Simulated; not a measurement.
**InGa3N4: a line through a two-coordinate scan**

One line of a two-coordinate grid on InGa₃N₄ (P3m1, No. 156; 8 atoms in the cell): amplitude of mode 21 (529 cm⁻¹) is varied, at amplitude of mode 10 (192 cm⁻¹) = 0.094 Å.

Method: DFT PBE, scalar-relativistic, plane waves, PAW.

1 further run of the same task is left out (set aside as unsound or not needed).

## 1. The system as given

Symmetry: P3m1, No. 156, trigonal system. Conventional cell: a = 3.303 Å, b = 3.303 Å, c = 10.831 Å, α = 90.00°, β = 90.00°, γ = 120.00°. Around In (site symmetry 3m) lie 4 N at 2.10 to 2.20 Å. Ga (site symmetry 3m) has 4 N at 1.95 to 2.01 Å as nearest neighbours. Around Ga (site symmetry 3m) lie 4 N at 1.97 to 2.01 Å. N (site symmetry 3m) has 1 Ga at 1.95 Å and 3 In at 2.10 Å as nearest neighbours. N (site symmetry 3m) has 4 Ga at 1.97 to 2.01 Å as nearest neighbours. N (site symmetry 3m) is surrounded by 3 Ga at 2.01 Å and 1 In at 2.20 Å.

Structure file:

```cif
data_structure
_symmetry_space_group_name_H-M 'P 1'
_symmetry_Int_Tables_number 1
_cell_length_a 3.3033
_cell_length_b 3.3033
_cell_length_c 10.8306
_cell_angle_alpha 90.000
_cell_angle_beta 90.000
_cell_angle_gamma 120.000
_cell_volume 102.35
loop_
_atom_site_label
_atom_site_type_symbol
_atom_site_fract_x
_atom_site_fract_y
_atom_site_fract_z
_atom_site_occupancy
In1 In 0.00000 0.00000 0.99830 1
Ga1 Ga 0.66667 0.33333 0.25919 1
Ga2 Ga 0.66667 0.33333 0.73804 1
Ga3 Ga 0.00000 0.00000 0.49849 1
N1 N 0.66667 0.33333 0.07958 1
N2 N 0.66667 0.33333 0.55609 1
N3 N 0.00000 0.00000 0.31662 1
N4 N 0.00000 0.00000 0.79549 1
```

It goes back to an entry of the Materials Project, which need not be the stable form.

This cell was relaxed beforehand with the same method: volume 12.79 Å³/atom, gap on the mesh 0.59 eV.

## 2. What is varied

The energy is mapped over two normal modes frozen in (zone-centre modes of the cell shown).

- amplitude of mode 10 (192 cm⁻¹), largest displacement: 5 values from −0.094 to 0.094 Å
- amplitude of mode 21 (529 cm⁻¹), largest displacement: 5 values from −0.122 to 0.122 Å

Nothing else is relaxed (the cell and all other modes fixed). Energies count from the relaxed high-symmetry cell. Points are written as (first, second).

The modes come from a phonon run on the reference cell, made beforehand.

Displacement patterns for an amplitude of 1 (Å):

```csv
atom,x1,y1,z1,x2,y2,z2
In1,0.000,0.000,0.967,0.000,-0.110,0.000
Ga2,0.000,0.000,-0.102,0.000,-0.002,0.000
Ga3,0.000,0.000,-0.350,0.000,0.007,0.000
Ga4,0.000,0.000,-1.000,0.000,-0.002,0.000
N5,0.000,0.000,0.355,0.000,1.000,0.000
N6,0.000,0.000,-0.706,0.000,0.011,0.000
N7,0.000,0.000,-0.635,0.000,-0.074,0.000
N8,0.000,0.000,0.285,0.000,-0.049,0.000
```

## 3. The run at (0.094 Å, −0.122 Å)

Input file input.yaml:

```yaml
crystal:
  lattice:
    - [3.3033186128, 0.0, 0.0]
    - [-1.6516593064, 2.8607578355, 0.0]
    - [0.0, 0.0, 10.8305851611]
  atoms:
    - { symbol: In, position: [0.0023503814, 0.0047007627, 1.0066929535] }
    - { symbol: Ga, position: [0.6667135838, 0.3334271676, 0.2583032339] }
    - { symbol: Ga, position: [0.6665205654, 0.3330411307, 0.7350046629] }
    - { symbol: Ga, position: [3.41071e-05, 6.82143e-05, 0.4898129079] }
    - { symbol: "N", position: [0.6453436455, 0.2906872909, 0.0826682659] }
    - { symbol: "N", position: [0.6664273245, 0.332854649, 0.5499606667] }
    - { symbol: "N", position: [0.0015716338, 0.0031432675, 0.3111061482] }
    - { symbol: "N", position: [0.0010481494, 0.0020962988, 0.797963703] }
basis:
  ecutwfc: 520.0
kpoints:
  mp_grid: { grid: [12, 12, 4] }
hamiltonian:
  xc: pbe
scf:
  occupations: { method: gaussian, width: 0.05 }
output:
  forces: true
  stress: true
  eigenvalues: true
```

On the command line:

```console
$ dft run input.yaml --threads 2 --pin off --max-ram 4096MiB --backend cpu --events-out ev --progress --plain --runs-dir out
```

The program printed, shortened:

```text
Warning: RAYON_NUM_THREADS=2 ignored (pool sized by the plan → 2); use --threads N
[...]
Pseudopotentials: kind: paw
Pseudopotential: In, paw, valence charge 13, recommended cutoff 420 eV (normal), In.paw
Pseudopotential: Ga, paw, valence charge 13, recommended cutoff 420 eV (normal), Ga.paw
Pseudopotential: N, paw, valence charge 5, recommended cutoff 420 eV (normal), N.paw
Functional definition: PBE
[...]
Crystal: 8 atoms, lattice volume = 102.349 Å³
Basis set: ecut = 520 eV, 2765 PW (Γ), exchange–correlation on 50×50×162 points (8 copies of the dense FFT grid, shifted against one another)
Bands: 44, of which v1, the nominal top of the filled ones, is band 36 counted from 1 (35 counted from 0)
Symmetry: 2 space group operations
Space group: Cm (ITA 8), of the structure as read, at distance tolerance 4.7e-5 Å
k-points: 164 of 576 (time reversal used)
[...]
SCF iter   1: F=—  HF=-18484.711777 eV  |F-HF|=—  |Δ(HF+E_count)|=         —  Δρ=2.57e-3  dr2=1.40e-2  ethr=1.77e-3  ⟨swp⟩=6.6  Hψ=27839  notcnv=0  defer=10
[...]
SCF iter   8: F=-18484.709985 eV  HF=-18484.709985 eV  |F-HF|=8.13e-9  |Δ(HF+E_count)|=   4.20e-8  Δρ=3.81e-6  dr2=1.31e-8  ethr=1.39e-10  ⟨swp⟩=4.6  Hψ=26122  notcnv=0
[...]
SCF converged after 8 iterations
Free energy (F): -18484.709985 eV
[...]
E sigma→0 (E₀):  -18484.709985 eV
Fermi energy:    9.754645 eV
[...]
--- Forces (eV/Å), atoms counted from 1 ---
  atom   1  In     0.00000000    -1.42080384    -1.56376807
  atom   2  Ga     0.00000000     0.01069936     0.12343910
  atom   3  Ga     0.00000000     0.05131564     0.34621868
  atom   4  Ga     0.00000000    -0.01460999     0.94136107
  atom   5  N      0.00000000     1.56737831     0.14738397
  atom   6  N      0.00000000     0.01891467     0.07393208
  atom   7  N      0.00000000    -0.13608689     0.07266769
  atom   8  N      0.00000000    -0.07681326    -0.14119572
[...]
--- Stress (GPa, compression-positive) ---
        4.688129       0.000000       0.000000
        0.000000      -1.711981       1.428043
        0.000000       1.428043       0.854803
  P = ⅓ Tr σ = 1.2770 GPa (12.770 kbar)
--- Band table (eV; the first three rows and the last of 164) ---
[...]
```

Run time: 56 s. Hardware: 2 threads of Arm Neoverse V1, shared host; peak memory 0.91 GiB.

That is 235 meV from the zero.

## 4. A further run, with the input changed

input.yaml, as its differences from that of step 3:

```diff
@@ -21,6 +21,7 @@
 scf:
-  occupations: { method: gaussian, width: 0.05 }
+  occupations: { method: fixed }
+  max_iter: 100
 output:
   forces: true
+  eigenvalues: true
   stress: true
-  eigenvalues: true
```

On the command line:

```console
$ dft run input.yaml --threads 2 --pin off --max-ram 4096MiB --backend cpu --events-out ev --progress --plain --runs-dir out
```

The program printed, shortened:

```text
Warning: RAYON_NUM_THREADS=2 ignored (pool sized by the plan → 2); use --threads N
[...]
[... 5 set-up lines as earlier in the session ...]
[...]
Crystal: 8 atoms, lattice volume = 102.349 Å³
Basis set: ecut = 520 eV, 2765 PW (Γ), exchange–correlation on 50×50×162 points (8 copies of the dense FFT grid, shifted against one another)
Bands: 44, of which v1, the nominal top of the filled ones, is band 36 counted from 1 (35 counted from 0)
[... 2 set-up lines as earlier in the session ...]
k-points: 164 of 576 (time reversal used)
[...]
SCF iter   8: F=-18484.709985 eV  HF=-18484.709985 eV  |F-HF|=7.06e-9  |Δ(HF+E_count)|=   4.76e-8  Δρ=3.88e-6  dr2=1.37e-8  ethr=1.39e-10  ⟨swp⟩=4.7  Hψ=26626  notcnv=0
[...]
SCF converged after 8 iterations
Free energy (F): -18484.709985 eV
[...]
E sigma→0 (E₀):  -18484.709985 eV
Fermi energy:    9.376895 eV
[...]
--- Forces (eV/Å), atoms counted from 1 ---
  atom   1  In     0.00000000    -1.42080191    -1.56376259
  atom   2  Ga     0.00000000     0.01069902     0.12343311
  atom   3  Ga     0.00000000     0.05131565     0.34621906
  atom   4  Ga     0.00000000    -0.01461001     0.94136178
  atom   5  N      0.00000000     1.56737757     0.14738447
  atom   6  N      0.00000000     0.01891466     0.07393194
  atom   7  N      0.00000000    -0.13608688     0.07266678
  atom   8  N      0.00000000    -0.07681331    -0.14119564
[...]
--- Stress (GPa, compression-positive) ---
        4.688113       0.000000       0.000000
        0.000000      -1.711990       1.428040
        0.000000       1.428040       0.854784
  P = ⅓ Tr σ = 1.2770 GPa (12.770 kbar)
--- Band table (eV; the first three rows and the last of 164) ---
[...]
```

Wall time 56 s (2 threads of Arm Neoverse V1, shared host); peak memory 0.89 GiB.

## 5. Checking the result

The run converged and reported no error. Convergence says nothing about whether the input makes sense.

Fixed occupations are right only where a gap separates filled from empty bands at every k-point. This system has one (0.76 eV on the mesh), so they are sound here.

The occupations need no remedy; a run with other occupations serves as a check.

| run | ending | energy change | pressure (GPa) | gap (eV) | force (eV/Å) | cycles | time |
| --- | --- | --- | --- | --- | --- | --- | --- |
| step 3 | converged | 0 | 1.3 | 0.76 | 2.11 | 8 | 56 s |
| altered | converged | 0.0 meV/atom (σ→0) | 1.3 | 0.76 | 2.11 | 8 | 56 s |

The changed input (smearing) leaves the energy the same to the digits printed.

## 6. Point (0.094 Å, −0.061 Å)

Input file input.yaml:

```yaml
crystal:
  lattice:
    - [3.3033186128, 0.0, 0.0]
    - [-1.6516593064, 2.8607578355, 0.0]
    - [0.0, 0.0, 10.8305851611]
  atoms:
    - { symbol: In, position: [0.0011751907, 0.0023503814, 1.0066929535] }
    - { symbol: Ga, position: [0.6666901252, 0.3333802505, 0.2583032339] }
    - { symbol: Ga, position: [0.666593616, 0.333187232, 0.7350046629] }
    - { symbol: Ga, position: [1.70536e-05, 3.41071e-05, 0.4898129079] }
    - { symbol: "N", position: [0.6560051561, 0.3120103121, 0.0826682659] }
    - { symbol: "N", position: [0.6665469956, 0.3330939912, 0.5499606667] }
    - { symbol: "N", position: [0.0007858169, 0.0015716338, 0.3111061482] }
    - { symbol: "N", position: [0.0005240747, 0.0010481494, 0.797963703] }
basis:
  ecutwfc: 520.0
kpoints:
  mp_grid: { grid: [12, 12, 4] }
hamiltonian:
  xc: pbe
scf:
  occupations: { method: gaussian, width: 0.05 }
output:
  forces: true
  stress: true
  eigenvalues: true
```

On the command line:

```console
$ dft run input.yaml --threads 2 --pin off --max-ram 4096MiB --backend cpu --events-out ev --progress --plain --runs-dir out
```

The program printed, shortened:

```text
Warning: RAYON_NUM_THREADS=2 ignored (pool sized by the plan → 2); use --threads N
[...]
[... 5 set-up lines as earlier in the session ...]
[...]
Crystal: 8 atoms, lattice volume = 102.349 Å³
Basis set: ecut = 520 eV, 2765 PW (Γ), exchange–correlation on 50×50×162 points (8 copies of the dense FFT grid, shifted against one another)
Bands: 44, of which v1, the nominal top of the filled ones, is band 36 counted from 1 (35 counted from 0)
[... 2 set-up lines as earlier in the session ...]
k-points: 164 of 576 (time reversal used)
[...]
SCF iter   8: F=-18484.793807 eV  HF=-18484.793807 eV  |F-HF|=8.02e-9  |Δ(HF+E_count)|=   4.82e-8  Δρ=3.86e-6  dr2=1.36e-8  ethr=1.39e-10  ⟨swp⟩=4.6  Hψ=25777  notcnv=0
[...]
SCF converged after 8 iterations
Free energy (F): -18484.793807 eV
[...]
E sigma→0 (E₀):  -18484.793807 eV
Fermi energy:    9.743977 eV
[...]
--- Forces (eV/Å), atoms counted from 1 ---
  atom   1  In     0.00000000    -0.80495002    -1.38647516
  atom   2  Ga     0.00000000     0.00633071     0.16243329
  atom   3  Ga     0.00000000     0.02602109     0.34506392
  atom   4  Ga     0.00000000    -0.00759984     0.93884406
  atom   5  N      0.00000000     0.88048490    -0.06959124
  atom   6  N      0.00000000     0.00933099     0.07606767
  atom   7  N      0.00000000    -0.07033921     0.07189481
  atom   8  N      0.00000000    -0.03928140    -0.13819901
[...]
--- Stress (GPa, compression-positive) ---
        2.757004       0.000000       0.000000
        0.000000      -0.517577       0.829604
        0.000000       0.829605       0.715686
  P = ⅓ Tr σ = 0.9850 GPa (9.850 kbar)
--- Band table (eV; the first three rows and the last of 164) ---
[...]
```

Run time: 56 s. Hardware: 2 threads of Arm Neoverse V1, shared host; peak memory 0.91 GiB.

Energy on the map's scale: 151 meV.

## 7. Point (0.094 Å, 0.000 Å)

Input file input.yaml:

```yaml
crystal:
  lattice:
    - [3.3033186128, 0.0, 0.0]
    - [-1.6516593064, 2.8607578355, 0.0]
    - [0.0, 0.0, 10.8305851611]
  atoms:
    - { symbol: In, position: [0.0, 0.0, 1.0066929535] }
    - { symbol: Ga, position: [0.6666666667, 0.3333333333, 0.2583032339] }
    - { symbol: Ga, position: [0.6666666667, 0.3333333333, 0.7350046629] }
    - { symbol: Ga, position: [0.0, 0.0, 0.4898129079] }
    - { symbol: "N", position: [0.6666666667, 0.3333333333, 0.0826682659] }
    - { symbol: "N", position: [0.6666666667, 0.3333333333, 0.5499606667] }
    - { symbol: "N", position: [0.0, 0.0, 0.3111061482] }
    - { symbol: "N", position: [0.0, 0.0, 0.797963703] }
basis:
  ecutwfc: 520.0
kpoints:
  mp_grid: { grid: [12, 12, 4] }
hamiltonian:
  xc: pbe
scf:
  occupations: { method: gaussian, width: 0.05 }
output:
  forces: true
  stress: true
  eigenvalues: true
```

On the command line:

```console
$ dft run input.yaml --threads 2 --pin off --max-ram 4096MiB --backend cpu --events-out ev --progress --plain --runs-dir out
```

The program printed, shortened:

```text
Warning: RAYON_NUM_THREADS=2 ignored (pool sized by the plan → 2); use --threads N
[...]
[... 5 set-up lines as earlier in the session ...]
[...]
Crystal: 8 atoms, lattice volume = 102.349 Å³
Basis set: ecut = 520 eV, 2765 PW (Γ), exchange–correlation on 50×50×162 points (8 copies of the dense FFT grid, shifted against one another)
Bands: 44, of which v1, the nominal top of the filled ones, is band 36 counted from 1 (35 counted from 0)
Symmetry: 6 space group operations
Space group: P3m1 (ITA 156), of the structure as read, at distance tolerance 4.7e-5 Å
k-points: 69 of 576 (time reversal used)
[...]
SCF iter   8: F=-18484.824768 eV  HF=-18484.824768 eV  |F-HF|=7.96e-9  |Δ(HF+E_count)|=   4.97e-8  Δρ=3.88e-6  dr2=1.38e-8  ethr=1.39e-10  ⟨swp⟩=4.6  Hψ=10836  notcnv=0
[...]
SCF converged after 8 iterations
Free energy (F): -18484.824768 eV
[...]
E sigma→0 (E₀):  -18484.824768 eV
Fermi energy:    9.733509 eV
[...]
--- Forces (eV/Å), atoms counted from 1 ---
  atom   1  In    -0.00000000     0.00000000    -1.32017653
  atom   2  Ga     0.00000000    -0.00000000     0.17585339
  atom   3  Ga     0.00000000    -0.00000000     0.34468924
  atom   4  Ga     0.00000000     0.00000000     0.93802038
  atom   5  N     -0.00000000     0.00000000    -0.14936257
  atom   6  N      0.00000000    -0.00000000     0.07673860
  atom   7  N      0.00000000     0.00000000     0.07149662
  atom   8  N      0.00000000     0.00000000    -0.13722090
[...]
--- Stress (GPa, compression-positive) ---
        0.985088       0.000000       0.000000
        0.000000       0.985088      -0.000000
        0.000000      -0.000000       0.660890
  P = ⅓ Tr σ = 0.8770 GPa (8.770 kbar)
--- Band table (eV; the first three rows and the last of 69) ---
[...]
```

Wall time 24 s (2 threads of Arm Neoverse V1, shared host); peak memory 0.59 GiB.

That is 120 meV from the zero.

## 8. Changing settings: scf.algorithm density_mixing

input.yaml, as its differences from that of step 7:

```diff
@@ -22,5 +22,6 @@
   occupations: { method: gaussian, width: 0.05 }
+  algorithm: density_mixing
 output:
   forces: true
+  eigenvalues: true
   stress: true
-  eigenvalues: true
```

On the command line:

```console
$ dft run input.yaml --threads 2 --pin off --max-ram 4096MiB --backend cpu --events-out ev --progress --plain --runs-dir out
```

The program printed, shortened:

```text
Warning: RAYON_NUM_THREADS=2 ignored (pool sized by the plan → 2); use --threads N
[...]
[... 5 set-up lines as earlier in the session ...]
[...]
Crystal: 8 atoms, lattice volume = 102.349 Å³
Basis set: ecut = 520 eV, 2765 PW (Γ), exchange–correlation on 50×50×162 points (8 copies of the dense FFT grid, shifted against one another)
Bands: 44, of which v1, the nominal top of the filled ones, is band 36 counted from 1 (35 counted from 0)
[... 2 set-up lines as earlier in the session ...]
k-points: 69 of 576 (time reversal used)
[...]
SCF iter   8: F=-18484.824768 eV  HF=-18484.824768 eV  |F-HF|=7.96e-9  |Δ(HF+E_count)|=   4.97e-8  Δρ=3.88e-6  dr2=1.38e-8  ethr=1.39e-10  ⟨swp⟩=4.6  Hψ=10836  notcnv=0
[...]
SCF converged after 8 iterations
Free energy (F): -18484.824768 eV
[...]
E sigma→0 (E₀):  -18484.824768 eV
Fermi energy:    9.733509 eV
[...]
--- Forces (eV/Å), atoms counted from 1 ---
  atom   1  In    -0.00000000     0.00000000    -1.32017653
  atom   2  Ga     0.00000000    -0.00000000     0.17585339
  atom   3  Ga     0.00000000    -0.00000000     0.34468924
  atom   4  Ga     0.00000000     0.00000000     0.93802038
  atom   5  N     -0.00000000     0.00000000    -0.14936257
  atom   6  N      0.00000000    -0.00000000     0.07673860
  atom   7  N      0.00000000     0.00000000     0.07149662
  atom   8  N      0.00000000     0.00000000    -0.13722090
[...]
--- Stress (GPa, compression-positive) ---
        0.985088       0.000000       0.000000
        0.000000       0.985088      -0.000000
        0.000000      -0.000000       0.660890
  P = ⅓ Tr σ = 0.8770 GPa (8.770 kbar)
--- Band table (eV; the first three rows and the last of 69) ---
[...]
```

It took 24 s on 2 threads of Arm Neoverse V1, shared host; peak memory 0.59 GiB.

| run | ending | energy change | pressure (GPa) | gap (eV) | force (eV/Å) | cycles | time |
| --- | --- | --- | --- | --- | --- | --- | --- |
| step 7 | converged | 0 | 0.9 | 0.80 | 1.32 | 8 | 24 s |
| variant | converged | 0.0 meV/atom | 0.9 | 0.80 | 1.32 | 8 | 24 s |

Energy and cycle count are those of the reference, so the change (solver) left the result and the number of cycles as they were.

## 9. The run at (0.094 Å, 0.061 Å)

Input file input.yaml:

```yaml
crystal:
  lattice:
    - [3.3033186128, 0.0, 0.0]
    - [-1.6516593064, 2.8607578355, 0.0]
    - [0.0, 0.0, 10.8305851611]
  atoms:
    - { symbol: In, position: [-0.0011751907, -0.0023503814, 1.0066929535] }
    - { symbol: Ga, position: [0.6666432081, 0.3332864162, 0.2583032339] }
    - { symbol: Ga, position: [0.6667397173, 0.3334794346, 0.7350046629] }
    - { symbol: Ga, position: [-1.70536e-05, -3.41071e-05, 0.4898129079] }
    - { symbol: "N", position: [0.6773281773, 0.3546563545, 0.0826682659] }
    - { symbol: "N", position: [0.6667863378, 0.3335726755, 0.5499606667] }
    - { symbol: "N", position: [-0.0007858169, -0.0015716338, 0.3111061482] }
    - { symbol: "N", position: [-0.0005240747, -0.0010481494, 0.797963703] }
basis:
  ecutwfc: 520.0
kpoints:
  mp_grid: { grid: [12, 12, 4] }
hamiltonian:
  xc: pbe
scf:
  occupations: { method: gaussian, width: 0.05 }
output:
  forces: true
  stress: true
  eigenvalues: true
```

On the command line:

```console
$ dft run input.yaml --threads 2 --pin off --max-ram 4096MiB --backend cpu --events-out ev --progress --plain --runs-dir out
```

The program printed, shortened:

```text
Warning: RAYON_NUM_THREADS=2 ignored (pool sized by the plan → 2); use --threads N
[...]
[... 5 set-up lines as earlier in the session ...]
[...]
Crystal: 8 atoms, lattice volume = 102.349 Å³
Basis set: ecut = 520 eV, 2765 PW (Γ), exchange–correlation on 50×50×162 points (8 copies of the dense FFT grid, shifted against one another)
Bands: 44, of which v1, the nominal top of the filled ones, is band 36 counted from 1 (35 counted from 0)
[... 2 set-up lines as earlier in the session ...]
k-points: 164 of 576 (time reversal used)
[...]
SCF iter   8: F=-18484.788730 eV  HF=-18484.788730 eV  |F-HF|=8.04e-9  |Δ(HF+E_count)|=   4.80e-8  Δρ=3.86e-6  dr2=1.36e-8  ethr=1.39e-10  ⟨swp⟩=4.6  Hψ=25827  notcnv=0
[...]
SCF converged after 8 iterations
Free energy (F): -18484.788730 eV
[...]
E sigma→0 (E₀):  -18484.788730 eV
Fermi energy:    9.744291 eV
[...]
--- Forces (eV/Å), atoms counted from 1 ---
  atom   1  In     0.00000000     1.02353619    -1.39872430
  atom   2  Ga     0.00000000    -0.00644663     0.16212790
  atom   3  Ga     0.00000000    -0.02675875     0.34503009
  atom   4  Ga     0.00000000     0.00817042     0.93881675
  atom   5  N      0.00000000    -1.10591212    -0.05729400
  atom   6  N      0.00000000    -0.00904648     0.07613309
  atom   7  N      0.00000000     0.07499434     0.07212091
  atom   8  N      0.00000000     0.04146521    -0.13817223
[...]
--- Stress (GPa, compression-positive) ---
       -0.605401       0.000000       0.000000
        0.000000       2.881015      -1.095066
        0.000000      -1.095066       0.731342
  P = ⅓ Tr σ = 1.0023 GPa (10.023 kbar)
--- Band table (eV; the first three rows and the last of 164) ---
[...]
```

Run time: 56 s. Hardware: 2 threads of Arm Neoverse V1, shared host; peak memory 0.91 GiB.

That is 156 meV from the zero.

[end of part 1 of 2]
